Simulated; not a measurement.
# MgO (Fm-3m): SCF with some post-processing from a Python script

Aim: an SCF with some post-processing, for MgO (Fm-3m), run from a script.

The COD entry's cell or inner coordinates are ideal or old and differ from later refinements, so a difference from it is no clean test against experiment.

Program: an electronic-structure code through its Python package. Level of theory: DFT LDA, plane waves, PAW. These are calculated values, not measurements.

**What was measured.**

From “Electronic structure of alkaline earth and post-transition metal oxides”, 2009, arxiv:0908.1581, for a bulk crystal of MgO: band gap 7.83 eV.

The runs below are set against these values where they give the same quantity.

## 1. Starting point

Symmetry: Fm-3m, No. 225, cubic system. Conventional cell: a = 4.217 Å, b = 4.217 Å, c = 4.217 Å, α = 90.00°, β = 90.00°, γ = 90.00°. Mg (site symmetry m-3m) has 6 O at 2.11 Å in its first shell of neighbours. O (site symmetry m-3m) has 6 Mg at 2.11 Å in its first shell of neighbours.

The script holds or builds the structure itself.

## 2. The code

mgo_survey.py

```python
# -*- coding: utf-8 -*-
"""Bonding analysis of MgO."""

from collections import Counter
from dataclasses import dataclass
from pathlib import Path
import warnings

import dft as az
from ase.data import atomic_numbers
import matplotlib.pyplot as plt
import numpy as np
from pymatgen.core import Structure
import spglib


@dataclass
class RunConfig:
    functional: str = "lda"
    ecut: int = 470
    kgrid: tuple[int, ...] = (10, 10, 10)
    occupations: str = "fixed"


opts = RunConfig()

warnings.simplefilter("ignore", az.DeckWarning)

cell = (
    az.Lattice.fcc(4.217)
    .space_group(225)
    .atom("Mg", [0.0, 0.0, 0.0])
    .atom("O", [0.5, 0.0, 0.0])
    .primitive()
)

base = (
    cell.calculation()
    .functional(opts.functional)
    .basis(opts.ecut)
    .kpoints(*opts.kgrid)  # sampling of the Brillouin zone
    .occupations(opts.occupations)
    .band_densities([("v1", "v1"), ("c1", "c1")])
    .density()
    .populations()
)
result = base.run(threads=1)
summary = result.report

energy = summary["free_energy_ev"]
print("F of the MgO cell: {:.6f} eV = {:.6f} Ry = {:.6f} Ha".format(energy, energy / 13.605693, energy / 27.211386))
print("Fermi level {:.4f} eV, {} k-points, {} symmetry operations".format(summary["fermi_energy_ev"], summary["n_kpoints"], summary["n_symmetry_ops"]))

# how spread out the top filled and lowest empty bands are
for name, window in zip(("top filled band", "lowest empty band"), result.band_densities().windows):
    field = window.outcome.density.channels[0].density_e_per_ang3
    ratio = field.mean() ** 2 / np.mean(field ** 2)
    print(f"{name}: band {window.window.first}, participation ratio {ratio:.3f} of the cell")

field = sum(channel.density_e_per_ang3 for channel in result.density().channels[:2])
fig, ax = plt.subplots(figsize=(4, 3.4))
shown = ax.imshow(np.log10(np.clip(field[:, :, 0].T, 1e-3, None)), origin="lower", extent=(0, 1, 0, 1))
fig.colorbar(shown, label="log10 density (e/A^3)")
ax.set(xlabel="fraction of grid vector 1", ylabel="fraction of grid vector 2")
fig.savefig("density_plane.png", dpi=100)
print(f"plane through the origin: {field[:, :, 0].min():.4f} to {field[:, :, 0].max():.4f} e/A^3")

spg_cell = (result.lattice.cell_ang, [s.position_frac for s in result.lattice.sites], [atomic_numbers[s.symbol] for s in result.lattice.sites])
# the group found depends on the tolerance
for tolerance in (1e-5, 1e-3, 1e-1):
    print(f"symprec {tolerance:g} A: {spglib.get_spacegroup(spg_cell, symprec=tolerance)}")
print("operations used by the run:", summary["n_symmetry_ops"])

files = Path(result.write_results("tables"))
print((files / "populations.tsv").read_text())

final = Structure(result.lattice.cell_ang, [s.symbol for s in result.lattice.sites], [s.position_frac for s in result.lattice.sites])
# first shell of each atom, within 15 % of its shortest distance
for index, site in enumerate(final):
    near = final.get_neighbors(site, 4.5)
    edge = 1.15 * min(n.nn_distance for n in near)
    shell = Counter((round(n.nn_distance, 2), n.specie.symbol) for n in near if n.nn_distance < edge)
    print(f"{index:2d} {site.specie.symbol:2s}", ", ".join(f"{count} {symbol} at {d:.2f}" for (d, symbol), count in sorted(shell.items())))
```

## 3. Launch

Launch:

```
$ python mgo_survey.py
```

The log of the run:

```text
F of the MgO cell: -2460.057302 eV = -180.810878 Ry = -90.405439 Ha
Fermi level 7.7172 eV, 47 k-points, 48 symmetry operations
top filled band: band 8, participation ratio 0.166 of the cell
lowest empty band: band 9, participation ratio 0.516 of the cell
plane through the origin: 0.1188 to 31.3416 e/A^3
symprec 1e-05 A: Fm-3m (225)
symprec 0.001 A: Fm-3m (225)
symprec 0.1 A: Fm-3m (225)
operations used by the run: 48
# site	symbol	l	j	q
# orbitals = lowdin
# n_electrons = 16.000000
# spilling = 0.009649
0	Mg	0_2S	-	1.996021
0	Mg	0_3S	-	0.483559
0	Mg	1_2P	-	5.999682
1	O	0_2S	-	1.844180
1	O	1_2P	-	5.522172

 0 Mg 6 O at 2.11
 1 O  6 Mg at 2.11
```

It took 2.6 s on 1 thread of Arm Neoverse V1, shared host; peak memory 0.37 GiB.

## 4. What the engine kept of the run

From the engine's report, whether the script printed it or not:

```
                                                                  item        value
                                                     SCF cycles in all            6
                                                       k-points solved           47
                                                           plane waves          411
                                                                 bands           12
                                                     valence electrons           16
                                                      free energy (eV)  -2460.05730
                                                      Fermi level (eV)        7.717
lowest empty less highest filled level on the mesh, by band count (eV)        4.624
```

## 5. Summary of results

| quantity | value |
| --- | --- |
| free energy | -2460.0573 eV (-1230.0287 eV/atom) |
| gap on the mesh | 4.62 eV |

In words: On the mesh the gap is 4.62 eV; the true edges may lie between its points. Measured gap of MgO: 7.83 eV (quoted in “Electronic structure of alkaline earth and post-transition metal oxides”, 2009, arxiv:0908.1581). This calculation gives 4.62 eV (-40.9 %). Semilocal functionals underestimate gaps, which is the main cause of such a shortfall; excitons and temperature, left out, lower measured gaps and so can't explain it. What to keep in mind:
- With fixed filling the reported Fermi level is the top filled level among the k-points of the SCF.
- Only differences from the Fermi energy are physical; the zero of the scale is a convention.
- Of the deposited cell: the entry's cell lengths or inner coordinates differ somewhat from later room-temperature determinations.
- Grid values close to the nuclei reflect the PAW or pseudopotential construction, not the all-electron fields.
- Levels are Kohn-Sham eigenvalues on this mesh.
